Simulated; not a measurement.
# TaSnO3: substituted relatives, part 2 of 4

What happens to the structure of TaSnO3 under Sn → Si; O → S? Each swap replaces an element on all its sites; cell and atoms are relaxed again.

DFT r2SCAN, scalar-relativistic, plane waves, PAW. The steps go on from the part before.

**5. The relaxation (TaSiO3)**

input.yaml

```yaml
crystal:
  lattice:
    - [3.9838439201, 0.0, 0.0]
    - [0.0, 3.9838439201, 0.0]
    - [0.0, 0.0, 3.9838439201]
  atoms:
    - { symbol: Ta, position: [0.5, 0.5, 0.5] }
    - { symbol: Si, position: [0.0, 0.0, 0.0] }
    - { symbol: O, position: [0.0, 0.5, 0.5] }
    - { symbol: O, position: [0.5, 0.0, 0.5] }
    - { symbol: O, position: [0.5, 0.5, 0.0] }
basis:
  ecutwfc: 500
kpoints:
  mp_grid: { grid: [10, 10, 10] }
hamiltonian:
  xc: r2scan
scf:
  occupations: { method: gaussian, width: 0.1 }
output:
  forces: true
  stress: true
  eigenvalues: true
relax:
  adjacent_minimum: "off"
  f_tol: 0.01
  max_steps: 60
  cell: { stress_tol: 0.1 }
```

Run with:

```bash
$ dft run input.yaml --threads 1 --pin off --max-ram 2560MiB --backend cpu --events-out ev --progress --plain --runs-dir out
```

The program printed:

```text
Warning: RAYON_NUM_THREADS=1 ignored (pool sized by the plan → 1); use --threads N
Engine: dft, aarch64-unknown-linux-gnu
Pseudopotentials: kind: paw
Pseudopotential: Ta, paw, valence charge 13, recommended cutoff 500 eV (meta_gga), Ta.paw
Pseudopotential: Si, paw, valence charge 4, recommended cutoff 500 eV (meta_gga), Si.paw
Pseudopotential: O, paw, valence charge 6, recommended cutoff 500 eV (meta_gga), O.paw
Functional definition: r2SCAN
  parameter k0 = 0.174
  parameter k1 = 0.065
  parameter a1 = 4.9479
  exchange = r2scan_x(k0 = k0, k1 = k1, a1 = a1)
  correlation = r2scan_c
Crystal: 5 atoms, lattice volume = 63.228 Å³
Basis set: ecut = 500 eV, 1575 PW (Γ), exchange–correlation on 120×120×120 points (64 copies of the dense FFT grid, shifted against one another)
Bands: 23, of which v1, the nominal top of the filled ones, is band 18 counted from 1 (17 counted from 0)
Symmetry: 48 space group operations
Space group: Pm-3m (ITA 221), of the structure as read, at distance tolerance 4.0e-5 Å
k-points: 56 of 1000
Non-local potential: Ta, projectors of the file, l = 0: 3, l = 1: 2, l = 2: 2, l = 3: 1
Non-local potential: Si, projectors of the file, l = 0: 2, l = 1: 2, l = 2: 2
Non-local potential: O, projectors of the file, l = 0: 2, l = 1: 2, l = 2: 1
PAW form: soft (Blöchl's): semilocal exchange-correlation on the pseudo side does not see the compensation charge
PAW frozen core: Ta, regenerated for the run's functional (the file was generated under x = pbe(κ = 0.804, μ = 0.2195149727645171), c = pbe(β = 0.06672455060314922))
PAW frozen core: Si, regenerated for the run's functional (the file was generated under x = pbe(κ = 0.804, μ = 0.2195149727645171), c = pbe(β = 0.06672455060314922))
PAW frozen core: O, regenerated for the run's functional (the file was generated under x = pbe(κ = 0.804, μ = 0.2195149727645171), c = pbe(β = 0.06672455060314922))
PAW one-centre angular grid: Ta, 590 points (default); XC on 160 Gauss nodes
PAW one-centre angular grid: Si, 302 points (default); XC on 160 Gauss nodes
PAW one-centre angular grid: O, 302 points (default); XC on 160 Gauss nodes
Initial density: superposition of atomic densities (neutral atoms: chi_scale 0, normalization atom), corrected by the library's trained network
Initial wavefunctions: pseudopotential atomic-orbital guess
Functional: x = r2scan, c = r2scan; τ floored in thin density (d = 2e-4 eV/Å³)
SCF iter   1: F=—  HF=-12289.618425 eV  |F-HF|=—  |Δ(HF+E_count)|=         —  Δρ=1.08e-2  dr2=1.07e-1  dr2_τ=2.28e-1  ethr=1.77e-3  ⟨swp⟩=5.5  Hψ=6210  notcnv=0
preconditioner: auto → Kerker (q_TF=auto, 2.472 Å⁻¹)  [metal: Δε(μ)=0.005 eV  Ē_g=11.234 eV  σ=0.100 eV  W_gap=0.03  n_scr=18 (ndim 8)  ℏωp=24.3 eV  f_vac=0.000  D(μ)=3.13/eV (n_scr^D=26)]
SCF iter   2: F=—  HF=-12289.662867 eV  |F-HF|=—  |Δ(HF+E_count)|=   4.44e-2  Δρ=5.56e-3  dr2=1.82e-2  dr2_τ=1.77e-3  ethr=3.06e-4  ⟨swp⟩=3.0  Hψ=2747  notcnv=0  defer=44
SCF iter   3: F=—  HF=-12289.660690 eV  |F-HF|=—  |Δ(HF+E_count)|=   2.18e-3  Δρ=1.91e-3  dr2=1.45e-3  dr2_τ=1.46e-4  ethr=5.19e-5  ⟨swp⟩=2.0  Hψ=1396  notcnv=0  defer=44
SCF iter   4: F=—  HF=-12289.660536 eV  |F-HF|=—  |Δ(HF+E_count)|=   1.54e-4  Δρ=2.77e-4  dr2=5.28e-5  dr2_τ=2.69e-6  ethr=4.13e-6  ⟨swp⟩=2.0  Hψ=1814  notcnv=0  defer=44
SCF iter   5: F=—  HF=-12289.660558 eV  |F-HF|=—  |Δ(HF+E_count)|=   2.17e-5  Δρ=2.48e-4  dr2=4.69e-5  dr2_τ=4.81e-6  ethr=1.51e-7  ⟨swp⟩=2.0  Hψ=2012  notcnv=0  defer=44
SCF iter   6: F=—  HF=-12289.660550 eV  |F-HF|=—  |Δ(HF+E_count)|=   7.48e-6  Δρ=7.24e-5  dr2=3.15e-6  dr2_τ=1.22e-7  ethr=1.34e-7  ⟨swp⟩=2.1  Hψ=1584  notcnv=0  defer=44
SCF iter   7: F=—  HF=-12289.660550 eV  |F-HF|=—  |Δ(HF+E_count)|=   3.52e-8  Δρ=1.28e-5  dr2=1.29e-7  dr2_τ=6.43e-9  ethr=9.00e-9  ⟨swp⟩=2.1  Hψ=1912  notcnv=0  defer=44
SCF iter   8: F=-12289.660550 eV  HF=-12289.660550 eV  |F-HF|=3.56e-9  |Δ(HF+E_count)|=   2.19e-8  Δρ=3.20e-6  dr2=6.55e-9  dr2_τ=3.13e-10  ethr=2.86e-10  ⟨swp⟩=7.4  Hψ=4920  notcnv=0
SCF 1 converged in 8 iterations: F = -12289.660550 eV  dr2 = 6.55e-9
relax step   1: F+E_penalty+E_count = -12289.66055028 eV  Δ(F+E_penalty+E_count) = +0.000e0 eV  max|allowed force component| = 6.122e-29 eV/Å  Δτ_max = 0.0000 Å  P = -0.158 GPa  Ω = 63.228 Å³  (8 SCF iters, dr2 threshold 1.00e-7 eV, accepted)
Crystal: 5 atoms, lattice volume = 63.169 Å³
Initial density: handed on by an earlier stage of this run
Initial wavefunctions: those handed on with the density
iter 1 solved again at ethr=1.12e-7 eV; its pass at ethr=3.10e-3 eV (dr2=3.93e-5 eV) is discarded
SCF iter   1: F=—  HF=-12289.660575 eV  |F-HF|=—  |Δ(HF+E_count)|=         —  Δρ=1.59e-4  dr2=3.76e-5  dr2_τ=3.48e-5  ethr=1.12e-7  ⟨swp⟩=1.5  Hψ=7708  notcnv=0
preconditioner: auto → Kerker (q_TF=auto, 2.473 Å⁻¹)  [metal: Δε(μ)=0.015 eV  Ē_g=11.057 eV  σ=0.100 eV  W_gap=0.08  n_scr=18 (ndim 8)  ℏωp=24.3 eV  f_vac=0.000  D(μ)=3.11/eV (n_scr^D=26)]
SCF iter   2: F=—  HF=-12289.660596 eV  |F-HF|=—  |Δ(HF+E_count)|=   2.08e-5  Δρ=8.59e-5  dr2=3.69e-6  dr2_τ=1.35e-6  ethr=1.08e-7  ⟨swp⟩=2.2  Hψ=1709  notcnv=0
SCF iter   3: F=—  HF=-12289.660596 eV  |F-HF|=—  |Δ(HF+E_count)|=   2.55e-7  Δρ=3.32e-5  dr2=5.42e-7  dr2_τ=1.49e-7  ethr=1.05e-8  ⟨swp⟩=2.0  Hψ=1845  notcnv=0
SCF iter   4: F=—  HF=-12289.660596 eV  |F-HF|=—  |Δ(HF+E_count)|=   3.51e-9  Δρ=1.65e-5  dr2=1.41e-7  dr2_τ=5.67e-9  ethr=1.55e-9  ⟨swp⟩=1.0  Hψ=1288  notcnv=0
SCF iter   5: F=-12289.660596 eV  HF=-12289.660596 eV  |F-HF|=5.59e-9  |Δ(HF+E_count)|=   3.64e-9  Δρ=3.76e-6  dr2=1.08e-8  dr2_τ=6.66e-10  ethr=1.78e-10  ⟨swp⟩=4.0  Hψ=4192  notcnv=0
SCF 2 converged in 5 iterations: F = -12289.660596 eV  dr2 = 1.08e-8
relax step   2: F+E_penalty+E_count = -12289.66059580 eV  Δ(F+E_penalty+E_count) = -4.552e-5 eV  max|allowed force component| = 2.198e-29 eV/Å  Δτ_max = 0.0000 Å  P = +0.043 GPa  Ω = 63.169 Å³  energy of the carried Pulay correction = +2.430e-5 eV  (5 SCF iters, dr2 threshold 6.21e-8 eV, accepted)
Initial wavefunctions: pseudopotential atomic-orbital guess (no wavefunctions were taken with the density)
iter 1 solved again at ethr=3.52e-9 eV; its pass at ethr=3.10e-3 eV (dr2=1.23e-6 eV) is discarded
SCF iter   1: F=—  HF=-12289.660565 eV  |F-HF|=—  |Δ(HF+E_count)|=         —  Δρ=5.23e-6  dr2=1.13e-8  dr2_τ=3.97e-9  ethr=3.52e-9  ⟨swp⟩=4.2  Hψ=10736  notcnv=0
preconditioner: auto → Kerker (q_TF=auto, 2.473 Å⁻¹)  [metal: Δε(μ)=0.015 eV  Ē_g=11.056 eV  σ=0.100 eV  W_gap=0.09  n_scr=18 (ndim 8)  ℏωp=24.3 eV  f_vac=0.000  D(μ)=3.11/eV (n_scr^D=26)]
SCF iter   2: F=—  HF=-12289.660565 eV  |F-HF|=—  |Δ(HF+E_count)|=   1.55e-7  Δρ=2.69e-6  dr2=2.60e-9  dr2_τ=4.96e-10  ethr=3.22e-11  ⟨swp⟩=2.1  Hψ=1866  notcnv=0
SCF iter   3: F=—  HF=-12289.660565 eV  |F-HF|=—  |Δ(HF+E_count)|=  1.62e-10  Δρ=1.34e-6  dr2=9.52e-10  dr2_τ=1.14e-10  ethr=7.42e-12  ⟨swp⟩=1.4  Hψ=1515  notcnv=0
SCF iter   4: F=-12289.660565 eV  HF=-12289.660565 eV  |F-HF|=1.64e-11  |Δ(HF+E_count)|=  1.27e-11  Δρ=2.88e-7  dr2=4.20e-11  dr2_τ=4.26e-12  ethr=1.00e-12  ⟨swp⟩=3.2  Hψ=5067  notcnv=0
SCF 3 converged in 4 iterations: F = -12289.660565 eV  dr2 = 4.20e-11
relax step   3: F+E_penalty+E_count = -12289.66056489 eV  Δ(F+E_penalty+E_count) = +3.091e-5 eV  max|allowed force component| = 1.630e-29 eV/Å  Δτ_max = 0.0000 Å  P = +0.043 GPa  Ω = 63.169 Å³  stress off target by 4.31e-2 GPa  SCF on the basis re-selected at this cell (its energy is not comparable with the rows above)  (4 SCF iters)
basis re-selected at this cell: Δ(F+E_penalty+E_count) = +3.091e-5 eV, ΔP = +0.000 GPa vs the last step (what re-selecting the basis moved, of the pressure what is left beyond the Pulay correction that the steps carried, after the strain that the cell walked since its last selection, with what the two solves' SCF thresholds leave and, on support functions, any second-order correction that the steps lacked; it is no measure of the basis error at this ecutwfc). This SCF's stress stands 4.31e-2 GPa from its target on what of the cell is left free (relax.cell.stress_tol is 1.00e-1 GPa) and its largest allowed force component is 1.63e-29 eV/Å (relax.f_tol is 1.00e-2 eV/Å): within both
SCF converged after 4 iterations
Free energy (F): -12289.660565 eV
Harris-Foulkes:  -12289.660565 eV  (|F-HF|=1.64e-11)
Internal energy: -12289.645002 eV  (E = F + TS)
E sigma→0 (E₀):  -12289.652783 eV
Entropy (-TS):   -0.015563 eV (-3.113 meV/atom)
Fermi energy:    11.236831 eV
--- Per-component energies (eV) ---
  E_band       = -232.202049
  E_kinetic    = 926.984116
  E_local      = -2221.895197  (includes V_loc(G=0)·N_el)
  E_nonlocal   = 182.013114
  E_hartree    = 831.461142
  E_xc         = -473.084235
  E_vxc        = -584.203102  (∫ρ·V_xc dr)
  E_paw        = -9420.256971  (= ΣΔE_a)
  E_vpaw       = -231.232759  (= ΣTr[D̂ρ^β])
  E_aug_tail   = 0.003278  (compensation charges beyond the density's cutoff)
  E_vtau       = 33.206311  (kinetic-family band-sum trace: ∫τ·v_τ [+ j·A + Jᵃ·Aᵃ] dr)
  E_ewald      = -2113.941713
  E_core_change = -0.928536  (= ΣΔE_core)
  E_smearing   = -0.015563  (= −TS)
  E_closure    = -0.000000  (closes the sum)
  Σ components = -12289.660565   (vs F -12289.660565, Δ=0.00e0)
--- Forces (eV/Å), atoms counted from 1 ---
  atom   1  Ta     0.00000000     0.00000000    -0.00000000
  atom   2  Si    -0.00000000    -0.00000000     0.00000000
  atom   3  O      0.00000000    -0.00000000    -0.00000000
  atom   4  O     -0.00000000     0.00000000    -0.00000000
  atom   5  O      0.00000000    -0.00000000    -0.00000000
  max |Σ_I F_I| component: 3.21e-29 eV/Å
--- Stress (GPa, compression-positive) ---
        0.043139      -0.000000      -0.000000
       -0.000000       0.043139       0.000000
       -0.000000       0.000000       0.043139
  P = ⅓ Tr σ = 0.0431 GPa (0.431 kbar)
--- Band table (eV; the first three rows and the last of 56) ---
  k-point 0: bands = ["-60.8705", "-26.7400", "-26.7400", "-26.7400", "-10.9786", "-10.1331", "-10.1331", "3.3722", "4.5979", "4.5979", "4.5979", "6.6171", "6.6171", "6.6171", "6.8532", "6.8532", "6.8532", "10.8112", "10.8112", "10.8112", "13.6090", "13.6090", "13.6090"]
  k-point 1: bands = ["-60.8704", "-26.7507", "-26.7396", "-26.7396", "-10.9304", "-10.1310", "-10.0785", "3.1158", "4.6082", "4.6082", "4.7232", "6.4794", "6.4794", "6.5710", "6.6039", "6.8259", "6.8259", "10.8259", "11.0996", "11.0996", "13.2515", "13.5375", "13.5375"]
  k-point 2: bands = ["-60.8703", "-26.7785", "-26.7386", "-26.7386", "-10.8232", "-10.1254", "-9.9065", "2.6683", "4.3908", "4.6352", "4.6352", "6.1237", "6.1237", "6.4537", "6.5562", "6.8239", "6.8239", "10.8648", "11.7874", "11.7874", "12.4579", "13.3693", "13.3693"]
  k-point 55: bands = ["-60.8690", "-26.8409", "-26.8409", "-26.8409", "-9.1685", "-9.1685", "-9.1685", "2.3205", "2.3801", "2.3801", "2.5649", "2.5649", "2.5649", "3.6861", "7.6896", "7.6896", "7.6896", "12.9849", "12.9849", "12.9849", "15.1900", "15.1900", "15.1900"]
--- Relaxed structure (2 steps of the walk, 2 accepted, 1 SCFs on fresh bases) ---
  F+E_penalty+E_count = -12289.66056489 eV   max|allowed force component| = 1.630e-29 eV/Å   (the final SCF, on the basis selected at the relaxed cell)
  cell:  # Å, volume = 63.1687 Å³
    - [3.9826048156343092, -1.6049416203226965e-35, 0.0]
    - [-1.6049416203226965e-35, 3.9826048156343092, -1.8055593228630336e-35]
    - [0.0, -1.8055593228630336e-35, 3.9826048156343092]
  atoms:
    - { symbol: Ta, position: [0.49999999999999994, 0.49999999999999994, 0.49999999999999994] }
    - { symbol: Si, position: [-7.352241995001146e-36, 3.1221849567813086e-36, -1.8128815878085018e-36] }
    - { symbol: O, position: [1.0272995664248176e-35, 0.49999999999999994, 0.49999999999999994] }
    - { symbol: O, position: [0.49999999999999994, -2.4171754504113348e-36, 0.49999999999999994] }
    - { symbol: O, position: [0.49999999999999994, 0.49999999999999994, 2.0143128753427823e-37] }
```

Run time: 33 s. Hardware: 1 thread of Arm Neoverse V1, shared host; peak memory 0.51 GiB.

The steps of the relaxation:

| step | E - E(step 1) (eV/cell) | largest force component (eV/Å) | pressure (GPa) | volume (Å³) |
| --- | --- | --- | --- | --- |
| 1 | 0.0000 | 0.0000 | -0.16 | 63.23 |
| 2 | 0.0000 | 0.0000 | 0.04 | 63.17 |
| 3 | 0.0000 | 0.0000 | 0.04 | 63.17 |

Step 1 is the start. Step 3 repeats the geometry before it on a plane-wave basis chosen anew for that cell, so its energy need not be comparable with the rows above.

|  | before | after | change |
| --- | --- | --- | --- |
| a (Å) | 3.984 | 3.983 | 0.0 % |
| b (Å) | 3.984 | 3.983 | 0.0 % |
| c (Å) | 3.984 | 3.983 | 0.0 % |
| volume (Å³/atom) | 12.65 | 12.63 | -0.1 % |
| shortest distance (Å) | 1.992 | 1.991 | 0.0 % |
| space group (0.01 Å) | Pm-3m | Pm-3m | same |

The run keeps the 48 symmetry operations of the start, so it could not have lowered the symmetry.

**6. The substitution O → S**

The start of TaSnS3: fractional positions of relaxed TaSnO3, cell scaled by 1.146, a guess from tabulated radii.

**7. A first look at the start (TaSnS3)**

input.yaml

```yaml
crystal:
  lattice:
    - [4.6276600275, 0.0, 0.0]
    - [0.0, 4.6276600275, 0.0]
    - [0.0, 0.0, 4.6276600275]
  atoms:
    - { symbol: Ta, position: [0.5, 0.5, 0.5] }
    - { symbol: Sn, position: [0.0, 0.0, 0.0] }
    - { symbol: S, position: [0.0, 0.5, 0.5] }
    - { symbol: S, position: [0.5, 0.0, 0.5] }
    - { symbol: S, position: [0.5, 0.5, 0.0] }
basis:
  ecutwfc: 500
kpoints:
  mp_grid: { grid: [4, 4, 4] }
hamiltonian:
  xc: r2scan
scf:
  occupations: { method: gaussian, width: 0.1 }
output:
  forces: true
  stress: true
  eigenvalues: true
```

Run with:

```bash
$ dft run input.yaml --threads 1 --pin off --max-ram 2560MiB --backend cpu --events-out ev --progress --plain --runs-dir out
```

The program printed, shortened:

```text
Warning: RAYON_NUM_THREADS=1 ignored (pool sized by the plan → 1); use --threads N
[...]
Pseudopotentials: kind: paw
Pseudopotential: Ta, paw, valence charge 13, recommended cutoff 500 eV (meta_gga), Ta.paw
Pseudopotential: Sn, paw, valence charge 14, recommended cutoff 500 eV (meta_gga), Sn.paw
Pseudopotential: S, paw, valence charge 6, recommended cutoff 500 eV (meta_gga), S.paw
Functional definition: r2SCAN
[...]
Crystal: 5 atoms, lattice volume = 99.102 Å³
[...]
  atom   2  Sn    -0.00000000    -0.00000000    -0.00000000
  atom   3  S      0.00000000    -0.00000000     0.00000000
  atom   4  S     -0.00000000     0.00000000     0.00000000
  atom   5  S     -0.00000000     0.00000000     0.00000000
[...]
--- Stress (GPa, compression-positive) ---
       14.150909       0.000000       0.000000
        0.000000      14.150909       0.000000
        0.000000       0.000000      14.150909
  P = ⅓ Tr σ = 14.1509 GPa (141.509 kbar)
--- Band table (eV; the first three rows and the last of 10) ---
[... band rows left out ...]
[...]
```

It took 7.6 s on 1 thread of Arm Neoverse V1, shared host; peak memory 0.55 GiB.

The probe gives pressure 14.2 GPa, largest force 0.00 eV/Å, gap on this mesh none (metal). Stress or forces are large, so a loose relaxation on a coarse mesh comes first.

(Continued in part 3 of 4.)
